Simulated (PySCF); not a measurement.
# From one method to the next for Xe⁺

Aim: see what other levels and later steps give for Xe⁺.

Program: PySCF 2.14.0. Level of theory: each script names its method and basis. These are calculated values, not measurements.

6 further runs of the same task are left out: 1 for a known fault of the program, 5 that didn't finish.

**1. The atom**

Xe⁺: 1 atom, charge 1, spin multiplicity 2.

**2. The base run**

The input, input.py:

```python
from pyscf import gto, dft

mol = gto.M(
    atom='Xe 0 0 0',
    basis='jorge-dzp-dkh',
    charge=1,
    spin=1,
    verbose=4,
)
mf = dft.UKS(mol, xc='pw91')
mf = mf.sfx2c1e()
mf = mf.newton()
mf.kernel()
mf.analyze()
print('orbital energies (hartree):', [e[max(0, n-3):n+3].round(4) for e, n in zip(mf.mo_energy, mol.nelec)])
```

Command:

```console
> OMP_NUM_THREADS=1 python input.py
```

The program printed:

```text
PySCF version 2.14.0

[INPUT] verbose = 4
[INPUT] num. atoms = 1
[INPUT] num. electrons = 53
[INPUT] charge = 1
[INPUT] spin (= nelec alpha-beta = 2S) = 1
[INPUT] symmetry False subgroup None
[INPUT] Mole.unit = angstrom
[INPUT] Symbol           X                Y                Z      unit          X                Y                Z       unit  Magmom
[INPUT]  1 Xe     0.000000000000   0.000000000000   0.000000000000 AA    0.000000000000   0.000000000000   0.000000000000 Bohr   0.0

nuclear repulsion = 0
number of shells = 18
number of NR pGTOs = 111
number of NR cGTOs = 48
basis = jorge-dzp-dkh
ecp = {}

******** <class 'pyscf.soscf.newton_ah.SecondOrdersfX2C1eUKS'> ********
method = SecondOrdersfX2C1eUKS
initial guess = minao
damping factor = 0
level_shift factor = 0
DIIS = <class 'pyscf.scf.diis.CDIIS'>
diis_start_cycle = 1
diis_space = 8
diis_damp = 0
SCF conv_tol = 1e-09
SCF conv_tol_grad = None
SCF max_cycles = 50
direct_scf = True
direct_scf_tol = 1e-13
number electrons alpha = 27  beta = 26
XC library pyscf.dft.libxc version 7.0.0
    S. Lehtola, C. Steigemann, M. J.T. Oliveira, and M. A.L. Marques.,  SoftwareX 7, 1–5 (2018)
XC functionals = pw91
    J. P. Perdew. In P. Ziesche and H. Eschrig, editors, Proceedings of the 75. WE-Heraeus-Seminar and 21st Annual International Symposium on Electronic Structure of Solids, 11. Berlin, 1991. Akademie Verlag.
    J. P. Perdew, J. A. Chevary, S. H. Vosko, K. A. Jackson, M. R. Pederson, D. J. Singh, and C. Fiolhais.,  Phys. Rev. B 46, 6671 (1992)
    J. P. Perdew, J. A. Chevary, S. H. Vosko, K. A. Jackson, M. R. Pederson, D. J. Singh, and C. Fiolhais.,  Phys. Rev. B 48, 4978 (1993)
    J. P. Perdew. In P. Ziesche and H. Eschrig, editors, Proceedings of the 75. WE-Heraeus-Seminar and 21st Annual International Symposium on Electronic Structure of Solids, 11. Berlin, 1991. Akademie Verlag.
    J. P. Perdew, J. A. Chevary, S. H. Vosko, K. A. Jackson, M. R. Pederson, D. J. Singh, and C. Fiolhais.,  Phys. Rev. B 46, 6671 (1992)
    J. P. Perdew, J. A. Chevary, S. H. Vosko, K. A. Jackson, M. R. Pederson, D. J. Singh, and C. Fiolhais.,  Phys. Rev. B 48, 4978 (1993)
radial grids:
    Treutler-Ahlrichs [JCP 102, 346 (1995); DOI:10.1063/1.469408] (M4) radial grids

becke partition: Becke, JCP 88, 2547 (1988); DOI:10.1063/1.454033
pruning grids: <function nwchem_prune>
grids dens level: 3
symmetrized grids: False
atomic radii adjust function: <function treutler_atomic_radii_adjust>
small_rho_cutoff = 0

******** <class 'pyscf.x2c.sfx2c1e.SpinFreeX2CHelper'> ********
approx = 1e
xuncontract = 1
******** <class 'pyscf.x2c.sfx2c1e.sfX2C1eUKS'> Newton solver flags ********
SCF tol = 1e-09
conv_tol_grad = None
max. SCF cycles = 50
direct_scf = True
direct_scf_tol = 1e-13
max_cycle_inner = 12
max_stepsize = 0.05
ah_start_tol = 1e+09
ah_level_shift = 0
ah_conv_tol = 1e-12
ah_lindep = 1e-14
ah_start_cycle = 1
ah_max_cycle = 40
ah_grad_trust_region = 2.5
kf_interval = 4
kf_trust_region = 5
canonicalization = True
Set conv_tol_grad to 3.16228e-05
tot grids = 19888
[... the frontier-level lines of each cycle are left out ...]

Initial guess E= -7440.10237176845  |g|= 0.3436
macro= 0  E= -7440.11880154425  delta_E= -0.0164298  |g|= 0.0091636  3 KF 9 JK
macro= 1  E= -7440.11880154931  delta_E= -5.0577e-09  |g|= 1.31599e-05  2 KF 7 JK
macro= 2  E= -7440.11880154931  delta_E= -3.63798e-12  |g|= 9.6779e-06  1 KF 2 JK
Canonicalize SCF orbitals
macro X = 3  E=-7440.11880154931  |g|= 9.6779e-06  total 7 KF 22 JK

converged SCF energy = -7440.11880154931  <S^2> = 0.7502217  2S+1 = 2.0002217
**** SCF Summaries ****
Total Energy =                       -7440.118801549309865
Nuclear Repulsion Energy =               0.000000000000000
One-electron Energy =               -10117.748710813970320
Two-electron Energy =                 2677.629909264660910
Two-electron Coulomb Energy =         2865.130719528216559
DFT Exchange-Correlation Energy =     -187.500810263555650
**** MO energy ****
                             alpha | beta                alpha | beta
MO #1   energy= -1263.03591832561  | -1263.03491068377  occ= 1 | 1
MO #2   energy= -198.338922855232  | -198.338440773377  occ= 1 | 1
MO #3   energy= -178.459994829104  | -178.458286505963  occ= 1 | 1
MO #4   energy= -178.456940274541  | -178.456558044993  occ= 1 | 1
MO #5   energy= -178.456940274276  | -178.45655804469   occ= 1 | 1
MO #6   energy= -41.9419597546522  | -41.9411383006969  occ= 1 | 1
MO #7   energy= -35.4904813074878  | -35.4885658477013  occ= 1 | 1
MO #8   energy= -35.4834527331508  | -35.482996226991   occ= 1 | 1
MO #9   energy= -35.4834527325111  | -35.4829962266208  occ= 1 | 1
MO #10  energy= -25.8537359858657  | -25.8521759928366  occ= 1 | 1
MO #11  energy= -25.8521974640506  | -25.8509674936431  occ= 1 | 1
MO #12  energy= -25.8521974637805  | -25.8509674934803  occ= 1 | 1
MO #13  energy= -25.8475580298601  | -25.8473254989133  occ= 1 | 1
MO #14  energy= -25.8475580297773  | -25.847325498854   occ= 1 | 1
MO #15  energy= -8.28427486974764  | -8.28220825259024  occ= 1 | 1
MO #16  energy= -6.18175257536131  | -6.17728773428411  occ= 1 | 1
MO #17  energy= -6.16165966928976  | -6.16071187309534  occ= 1 | 1
MO #18  energy= -6.16165966568899  | -6.16071187038527  occ= 1 | 1
MO #19  energy= -2.41570988470638  | -2.40978010899864  occ= 1 | 1
MO #20  energy= -2.40878163962811  | -2.4044626228638   occ= 1 | 1
MO #21  energy= -2.40878163673252  | -2.40446261749785  occ= 1 | 1
MO #22  energy= -2.38853764548332  | -2.3877964970364   occ= 1 | 1
MO #23  energy= -2.38853764536559  | -2.38779649597185  occ= 1 | 1
MO #24  energy= -1.16574895914839  | -1.13976262155404  occ= 1 | 1
MO #25  energy= -0.687533589775342 | -0.623585533912503 occ= 1 | 1
MO #26  energy= -0.638438402105854 | -0.623585500877299 occ= 1 | 1
MO #27  energy= -0.638438398847081 | -0.625097375914953 occ= 1 | 0
MO #28  energy= -0.0567463908561416 | -0.0350596758969169 occ= 0 | 0
MO #29  energy= -0.0375225958389459 | -0.0324228580897224 occ= 0 | 0
MO #30  energy= -0.0375225914515135 | -0.0324228459419094 occ= 0 | 0
MO #31  energy= -0.0370310614648833 | -0.020217996270673 occ= 0 | 0
MO #32  energy= 1.03076066197887   | 1.07444462320572   occ= 0 | 0
MO #33  energy= 1.04220367802142   | 1.07444484650555   occ= 0 | 0
MO #34  energy= 1.04220368228939   | 1.0749701538429    occ= 0 | 0
MO #35  energy= 1.07814687749821   | 1.08466449491782   occ= 0 | 0
MO #36  energy= 1.07814687763769   | 1.08466453619291   occ= 0 | 0
MO #37  energy= 1.6211173878766    | 1.62470373062611   occ= 0 | 0
MO #38  energy= 1.62416729874566   | 1.62732392689208   occ= 0 | 0
MO #39  energy= 1.62416730209842   | 1.62732396720374   occ= 0 | 0
MO #40  energy= 1.63332055303267   | 1.63529134143584   occ= 0 | 0
MO #41  energy= 1.63332055333575   | 1.63529135973372   occ= 0 | 0
MO #42  energy= 1.64860081106963   | 1.64877432024488   occ= 0 | 0
MO #43  energy= 1.64860081114938   | 1.64877432422731   occ= 0 | 0
MO #44  energy= 33.3806427645571   | 33.3836069884648   occ= 0 | 0
MO #45  energy= 33.3900573905058   | 33.3907153458511   occ= 0 | 0
MO #46  energy= 33.390057391537    | 33.3907153464338   occ= 0 | 0
MO #47  energy= 144.705866345115   | 144.70699543309    occ= 0 | 0
MO #48  energy= 2296.20910467511   | 2296.21000355568   occ= 0 | 0

To work with the spin densities directly, `use mulliken_meta_spin()` only printing them here.

 ** Mulliken spin pop alpha/beta on meta-lowdin orthogonal AOs **
 ** Mulliken Spin Density (per AO)  **
spin_pop of  0 Xe 1s       -0.00000
spin_pop of  0 Xe 2s        0.00000
spin_pop of  0 Xe 3s       -0.00000
spin_pop of  0 Xe 4s       -0.00000
spin_pop of  0 Xe 5s        0.00069
spin_pop of  0 Xe 6s       -0.00075
spin_pop of  0 Xe 7s       -0.00016
spin_pop of  0 Xe 8s       -0.00001
spin_pop of  0 Xe 2px       0.00000
spin_pop of  0 Xe 2py       0.00000
spin_pop of  0 Xe 2pz       0.00000
spin_pop of  0 Xe 3px      -0.00000
spin_pop of  0 Xe 3py      -0.00000
spin_pop of  0 Xe 3pz      -0.00000
spin_pop of  0 Xe 4px       0.00040
spin_pop of  0 Xe 4py       0.00016
spin_pop of  0 Xe 4pz       0.00002
spin_pop of  0 Xe 5px       0.68445
spin_pop of  0 Xe 5py       0.27666
spin_pop of  0 Xe 5pz       0.02705
spin_pop of  0 Xe 6px       0.00412
spin_pop of  0 Xe 6py       0.00186
spin_pop of  0 Xe 6pz       0.00048
spin_pop of  0 Xe 7px       0.00311
spin_pop of  0 Xe 7py       0.00136
spin_pop of  0 Xe 7pz       0.00029
spin_pop of  0 Xe 3dxy     -0.00000
spin_pop of  0 Xe 3dyz     -0.00000
spin_pop of  0 Xe 3dz^2    -0.00000
spin_pop of  0 Xe 3dxz     -0.00000
spin_pop of  0 Xe 3dx2-y2   -0.00000
spin_pop of  0 Xe 4dxy     -0.00013
spin_pop of  0 Xe 4dyz     -0.00006
spin_pop of  0 Xe 4dz^2    -0.00006
spin_pop of  0 Xe 4dxz     -0.00010
spin_pop of  0 Xe 4dx2-y2   -0.00012
spin_pop of  0 Xe 5dxy      0.00027
spin_pop of  0 Xe 5dyz      0.00006
spin_pop of  0 Xe 5dz^2     0.00011
spin_pop of  0 Xe 5dxz      0.00011
spin_pop of  0 Xe 5dx2-y2    0.00015
spin_pop of  0 Xe 4f-3      0.00000
spin_pop of  0 Xe 4f-2      0.00000
spin_pop of  0 Xe 4f-1      0.00000
spin_pop of  0 Xe 4f+0      0.00000
spin_pop of  0 Xe 4f+1      0.00000
spin_pop of  0 Xe 4f+2      0.00000
spin_pop of  0 Xe 4f+3      0.00000
 ** Mulliken Spin Density (per atom)  **
spin density of  0 Xe =      1.00000
 ** Mulliken pop alpha/beta on meta-lowdin orthogonal AOs **
 ** Mulliken pop       alpha | beta **
pop of  0 Xe 1s        1.00000 | 1.00000
pop of  0 Xe 2s        1.00000 | 1.00000
pop of  0 Xe 3s        1.00000 | 1.00000
pop of  0 Xe 4s        0.99975 | 0.99975
pop of  0 Xe 5s        0.98897 | 0.98828
pop of  0 Xe 6s        0.00907 | 0.00981
pop of  0 Xe 7s        0.00167 | 0.00183
pop of  0 Xe 8s        0.00032 | 0.00033
pop of  0 Xe 2px       1.00000 | 1.00000
pop of  0 Xe 2py       1.00000 | 1.00000
pop of  0 Xe 2pz       1.00000 | 1.00000
pop of  0 Xe 3px       0.99999 | 0.99999
pop of  0 Xe 3py       0.99999 | 0.99999
pop of  0 Xe 3pz       0.99999 | 0.99999
pop of  0 Xe 4px       0.99954 | 0.99914
pop of  0 Xe 4py       0.99953 | 0.99937
pop of  0 Xe 4pz       0.99953 | 0.99951
pop of  0 Xe 5px       0.99046 | 0.30601
pop of  0 Xe 5py       0.99145 | 0.71479
pop of  0 Xe 5pz       0.99205 | 0.96500
pop of  0 Xe 6px       0.00572 | 0.00160
pop of  0 Xe 6py       0.00507 | 0.00321
pop of  0 Xe 6pz       0.00467 | 0.00419
pop of  0 Xe 7px       0.00427 | 0.00116
pop of  0 Xe 7py       0.00395 | 0.00258
pop of  0 Xe 7pz       0.00375 | 0.00345
pop of  0 Xe 3dxy      0.99999 | 0.99999
pop of  0 Xe 3dyz      0.99999 | 0.99999
pop of  0 Xe 3dz^2     0.99999 | 0.99999
pop of  0 Xe 3dxz      0.99999 | 0.99999
pop of  0 Xe 3dx2-y2    0.99999 | 0.99999
pop of  0 Xe 4dxy      0.99918 | 0.99931
pop of  0 Xe 4dyz      0.99927 | 0.99932
pop of  0 Xe 4dz^2     0.99926 | 0.99932
pop of  0 Xe 4dxz      0.99922 | 0.99932
pop of  0 Xe 4dx2-y2    0.99919 | 0.99931
pop of  0 Xe 5dxy      0.00096 | 0.00069
pop of  0 Xe 5dyz      0.00074 | 0.00068
pop of  0 Xe 5dz^2     0.00080 | 0.00068
pop of  0 Xe 5dxz      0.00080 | 0.00069
pop of  0 Xe 5dx2-y2    0.00085 | 0.00069
pop of  0 Xe 4f-3      0.00000 | 0.00000
pop of  0 Xe 4f-2      0.00000 | 0.00000
pop of  0 Xe 4f-1      0.00000 | 0.00000
pop of  0 Xe 4f+0      0.00000 | 0.00000
pop of  0 Xe 4f+1      0.00000 | 0.00000
pop of  0 Xe 4f+2      0.00000 | 0.00000
pop of  0 Xe 4f+3      0.00000 | 0.00000
In total            27.00000 | 26.00000
 ** Mulliken atomic charges   ( Nelec_alpha | Nelec_beta ) **
charge of  0Xe =      1.00000  (    27.00000     26.00000 )
Dipole moment(X, Y, Z, Debye): -0.00000, -0.00000,  0.00000
orbital energies (hartree): [array([-0.6875, -0.6384, -0.6384, -0.0567, -0.0375, -0.0375]), array([-1.1398, -0.6236, -0.6236, -0.6251, -0.0351, -0.0324])]
```

Wall time 3.5 s (1 thread of Intel Xeon Platinum 8259CL at 2.50GHz, shared host); peak memory 0.19 GiB.

In short: E(SCF) = -7440.118802 Eh, 3 macro-iterations, ⟨S²⟩ = 0.750.

**3. B3lyp5**

Variant 1 changes functional: pw91 → b3lyp5.

input.py, as its differences from that of step 2:

```diff
@@ -9,3 +9,3 @@
 )
-mf = dft.UKS(mol, xc='pw91')
+mf = dft.UKS(mol, xc='b3lyp5')
 mf = mf.sfx2c1e()
```

Command:

```console
> OMP_NUM_THREADS=1 python input.py
```

The program printed:

```text
[... 36 set-up lines left out, the same as in an earlier log ...]
XC functionals = b3lyp5
    P. A. M. Dirac.,  Math. Proc. Cambridge Philos. Soc. 26, 376 (1930)
    F. Bloch.,  Z. Phys. 57, 545 (1929)
    A. D. Becke.,  Phys. Rev. A 38, 3098 (1988)
    C. Lee, W. Yang, and R. G. Parr.,  Phys. Rev. B 37, 785 (1988)
    B. Miehlich, A. Savin, H. Stoll, and H. Preuss.,  Chem. Phys. Lett. 157, 200 (1989)
    S. H. Vosko, L. Wilk, and M. Nusair.,  Can. J. Phys. 58, 1200 (1980)
[... 33 set-up lines left out, the same as in an earlier log ...]
[... the frontier-level lines of each cycle are left out ...]
[... 1 set-up line left out, the same as in an earlier log ...]
[... 1 set-up line left out, the same as in an earlier log ...]
[... 1 set-up line left out, the same as in an earlier log ...]
Initial guess E= -7439.37116508867  |g|= 0.308716
macro= 0  E= -7439.38339354554  delta_E= -0.0122285  |g|= 0.00687751  2 KF 8 JK
macro= 1  E= -7439.38339354637  delta_E= -8.2764e-10  |g|= 5.84216e-05  1 KF 3 JK
macro= 2  E= -7439.38339354636  delta_E= 7.27596e-12  |g|= 1.18903e-05  1 KF 2 JK
Canonicalize SCF orbitals
macro X = 3  E=-7439.38339354636  |g|= 1.18903e-05  total 5 KF 17 JK
converged SCF energy = -7439.38339354636  <S^2> = 0.75030046  2S+1 = 2.0003004
**** SCF Summaries ****
Total Energy =                       -7439.383393546364459
Nuclear Repulsion Energy =               0.000000000000000
One-electron Energy =               -10117.386377866612747
Two-electron Energy =                 2678.002984320248743
Two-electron Coulomb Energy =         2864.757989963112777
DFT Exchange-Correlation Energy =     -186.755005642864234
**** MO energy ****
                             alpha | beta                alpha | beta
MO #1   energy= -1266.0279239933   | -1266.02669794807  occ= 1 | 1
MO #2   energy= -199.555203037294  | -199.554606053091  occ= 1 | 1
MO #3   energy= -179.502573092094  | -179.500182000758  occ= 1 | 1
MO #4   energy= -179.499525473874  | -179.499092417217  occ= 1 | 1
MO #5   energy= -179.499525473729  | -179.499092417166  occ= 1 | 1
MO #6   energy= -42.5087963404422  | -42.5077456606765  occ= 1 | 1
MO #7   energy= -35.9695253592172  | -35.9665181659608  occ= 1 | 1
MO #8   energy= -35.9624074535095  | -35.9618907479134  occ= 1 | 1
MO #9   energy= -35.9624074530085  | -35.9618907476708  occ= 1 | 1
MO #10  energy= -26.2044940777798  | -26.2027549093452  occ= 1 | 1
MO #11  energy= -26.2029395513776  | -26.2015749758255  occ= 1 | 1
MO #12  energy= -26.202939551102   | -26.2015749756596  occ= 1 | 1
MO #13  energy= -26.1982651500256  | -26.1980226591097  occ= 1 | 1
MO #14  energy= -26.1982651499934  | -26.1980226590799  occ= 1 | 1
MO #15  energy= -8.51932553390783  | -8.51664441639696  occ= 1 | 1
MO #16  energy= -6.36528532070049  | -6.35854062185509  occ= 1 | 1
MO #17  energy= -6.34502893667276  | -6.34404934592387  occ= 1 | 1
MO #18  energy= -6.34502893532096  | -6.34404934546818  occ= 1 | 1
MO #19  energy= -2.50197229859477  | -2.49606825023862  occ= 1 | 1
MO #20  energy= -2.49517519586381  | -2.49076141715539  occ= 1 | 1
MO #21  energy= -2.49517519505145  | -2.49076141361129  occ= 1 | 1
MO #22  energy= -2.47510646613763  | -2.47442876406426  occ= 1 | 1
MO #23  energy= -2.47510646606407  | -2.47442876291138  occ= 1 | 1
MO #24  energy= -1.22888988506059  | -1.19366787950925  occ= 1 | 1
MO #25  energy= -0.718104365016568 | -0.654413856188561 occ= 1 | 1
MO #26  energy= -0.669493755697587 | -0.654413842192554 occ= 1 | 1
MO #27  energy= -0.66949375504701  | -0.590559926937356 occ= 1 | 0
MO #28  energy= -0.0339992592969358 | -0.0221986094800413 occ= 0 | 0
MO #29  energy= -0.0185086931568375 | -0.0162254228513666 occ= 0 | 0
MO #30  energy= -0.0185086929332762 | -0.0162254044377648 occ= 0 | 0
MO #31  energy= 0.00106399302610698 | 0.0146969793993812 occ= 0 | 0
MO #32  energy= 1.10040431995365   | 1.1435767594158    occ= 0 | 0
MO #33  energy= 1.11139353446805   | 1.14477295184789   occ= 0 | 0
MO #34  energy= 1.11139354154989   | 1.14477297942338   occ= 0 | 0
MO #35  energy= 1.14656624453524   | 1.1525694108563    occ= 0 | 0
MO #36  energy= 1.14656624688911   | 1.1525694214647    occ= 0 | 0
MO #37  energy= 1.73253444547027   | 1.73565052485654   occ= 0 | 0
MO #38  energy= 1.73554309970149   | 1.73830968349372   occ= 0 | 0
MO #39  energy= 1.73554310539246   | 1.73830969024282   occ= 0 | 0
MO #40  energy= 1.74459966600181   | 1.74634956392036   occ= 0 | 0
MO #41  energy= 1.74459966969465   | 1.74634956630983   occ= 0 | 0
MO #42  energy= 1.75976333189207   | 1.75990278016731   occ= 0 | 0
MO #43  energy= 1.75976333224526   | 1.7599027802925    occ= 0 | 0
MO #44  energy= 33.7585978150297   | 33.7642564710353   occ= 0 | 0
MO #45  energy= 33.768077773689    | 33.7687694190261   occ= 0 | 0
MO #46  energy= 33.7680777743582   | 33.7687694193712   occ= 0 | 0
MO #47  energy= 145.412608269354   | 145.413994636476   occ= 0 | 0
MO #48  energy= 2300.00136846401   | 2300.00226077982   occ= 0 | 0

To work with the spin densities directly, `use mulliken_meta_spin()` only printing them here.

 ** Mulliken spin pop alpha/beta on meta-lowdin orthogonal AOs **
 ** Mulliken Spin Density (per AO)  **
spin_pop of  0 Xe 1s       -0.00000
spin_pop of  0 Xe 2s        0.00000
spin_pop of  0 Xe 3s       -0.00000
spin_pop of  0 Xe 4s       -0.00000
spin_pop of  0 Xe 5s        0.00083
spin_pop of  0 Xe 6s       -0.00086
spin_pop of  0 Xe 7s       -0.00018
spin_pop of  0 Xe 8s       -0.00001
spin_pop of  0 Xe 2px       0.00000
spin_pop of  0 Xe 2py       0.00000
spin_pop of  0 Xe 2pz       0.00000
spin_pop of  0 Xe 3px      -0.00000
spin_pop of  0 Xe 3py      -0.00000
spin_pop of  0 Xe 3pz      -0.00000
spin_pop of  0 Xe 4px       0.00036
spin_pop of  0 Xe 4py       0.00015
spin_pop of  0 Xe 4pz       0.00003
spin_pop of  0 Xe 5px       0.66550
spin_pop of  0 Xe 5py       0.27095
spin_pop of  0 Xe 5pz       0.05134
spin_pop of  0 Xe 6px       0.00408
spin_pop of  0 Xe 6py       0.00193
spin_pop of  0 Xe 6pz       0.00073
spin_pop of  0 Xe 7px       0.00308
spin_pop of  0 Xe 7py       0.00140
spin_pop of  0 Xe 7pz       0.00046
spin_pop of  0 Xe 3dxy     -0.00000
spin_pop of  0 Xe 3dyz     -0.00000
spin_pop of  0 Xe 3dz^2    -0.00000
spin_pop of  0 Xe 3dxz     -0.00000
spin_pop of  0 Xe 3dx2-y2   -0.00000
spin_pop of  0 Xe 4dxy     -0.00013
spin_pop of  0 Xe 4dyz     -0.00006
spin_pop of  0 Xe 4dz^2    -0.00007
spin_pop of  0 Xe 4dxz     -0.00011
spin_pop of  0 Xe 4dx2-y2   -0.00013
spin_pop of  0 Xe 5dxy      0.00026
spin_pop of  0 Xe 5dyz      0.00007
spin_pop of  0 Xe 5dz^2     0.00011
spin_pop of  0 Xe 5dxz      0.00013
spin_pop of  0 Xe 5dx2-y2    0.00016
spin_pop of  0 Xe 4f-3      0.00000
spin_pop of  0 Xe 4f-2      0.00000
spin_pop of  0 Xe 4f-1      0.00000
spin_pop of  0 Xe 4f+0      0.00000
spin_pop of  0 Xe 4f+1      0.00000
spin_pop of  0 Xe 4f+2      0.00000
spin_pop of  0 Xe 4f+3      0.00000
 ** Mulliken Spin Density (per atom)  **
spin density of  0 Xe =      1.00000
 ** Mulliken pop alpha/beta on meta-lowdin orthogonal AOs **
 ** Mulliken pop       alpha | beta **
pop of  0 Xe 1s        1.00000 | 1.00000
pop of  0 Xe 2s        1.00000 | 1.00000
pop of  0 Xe 3s        1.00000 | 1.00000
pop of  0 Xe 4s        0.99975 | 0.99975
pop of  0 Xe 5s        0.98993 | 0.98909
pop of  0 Xe 6s        0.00830 | 0.00916
pop of  0 Xe 7s        0.00151 | 0.00169
pop of  0 Xe 8s        0.00030 | 0.00032
pop of  0 Xe 2px       1.00000 | 1.00000
pop of  0 Xe 2py       1.00000 | 1.00000
pop of  0 Xe 2pz       1.00000 | 1.00000
pop of  0 Xe 3px       0.99999 | 0.99999
pop of  0 Xe 3py       0.99999 | 0.99999
pop of  0 Xe 3pz       0.99999 | 0.99999
pop of  0 Xe 4px       0.99957 | 0.99922
pop of  0 Xe 4py       0.99957 | 0.99942
pop of  0 Xe 4pz       0.99956 | 0.99953
pop of  0 Xe 5px       0.99046 | 0.32497
pop of  0 Xe 5py       0.99146 | 0.72052
pop of  0 Xe 5pz       0.99202 | 0.94068
pop of  0 Xe 6px       0.00568 | 0.00160
pop of  0 Xe 6py       0.00502 | 0.00309
pop of  0 Xe 6pz       0.00465 | 0.00392
pop of  0 Xe 7px       0.00428 | 0.00120
pop of  0 Xe 7py       0.00395 | 0.00255
pop of  0 Xe 7pz       0.00377 | 0.00331
pop of  0 Xe 3dxy      0.99999 | 0.99999
pop of  0 Xe 3dyz      0.99999 | 0.99999
pop of  0 Xe 3dz^2     0.99999 | 0.99999
pop of  0 Xe 3dxz      0.99999 | 0.99999
pop of  0 Xe 3dx2-y2    0.99999 | 0.99999
pop of  0 Xe 4dxy      0.99916 | 0.99930
pop of  0 Xe 4dyz      0.99924 | 0.99930
pop of  0 Xe 4dz^2     0.99923 | 0.99930
pop of  0 Xe 4dxz      0.99919 | 0.99930
pop of  0 Xe 4dx2-y2    0.99917 | 0.99930
pop of  0 Xe 5dxy      0.00097 | 0.00071
pop of  0 Xe 5dyz      0.00078 | 0.00071
pop of  0 Xe 5dz^2     0.00082 | 0.00071
pop of  0 Xe 5dxz      0.00084 | 0.00071
pop of  0 Xe 5dx2-y2    0.00087 | 0.00071
pop of  0 Xe 4f-3      0.00000 | 0.00000
pop of  0 Xe 4f-2      0.00000 | 0.00000
pop of  0 Xe 4f-1      0.00000 | 0.00000
pop of  0 Xe 4f+0      0.00000 | 0.00000
pop of  0 Xe 4f+1      0.00000 | 0.00000
pop of  0 Xe 4f+2      0.00000 | 0.00000
pop of  0 Xe 4f+3      0.00000 | 0.00000
In total            27.00000 | 26.00000
 ** Mulliken atomic charges   ( Nelec_alpha | Nelec_beta ) **
charge of  0Xe =      1.00000  (    27.00000     26.00000 )
Dipole moment(X, Y, Z, Debye): -0.00000, -0.00000,  0.00000
orbital energies (hartree): [array([-0.7181, -0.6695, -0.6695, -0.034 , -0.0185, -0.0185]), array([-1.1937, -0.6544, -0.6544, -0.5906, -0.0222, -0.0162])]
```

Run time: 3.1 s. Hardware: 1 thread of Intel Xeon Platinum 8259CL at 2.50GHz, shared host.

This run: E(SCF) = -7439.383394 Eh, 3 macro-iterations, ⟨S²⟩ = 0.750.

(Continued in part 2 of 3.)
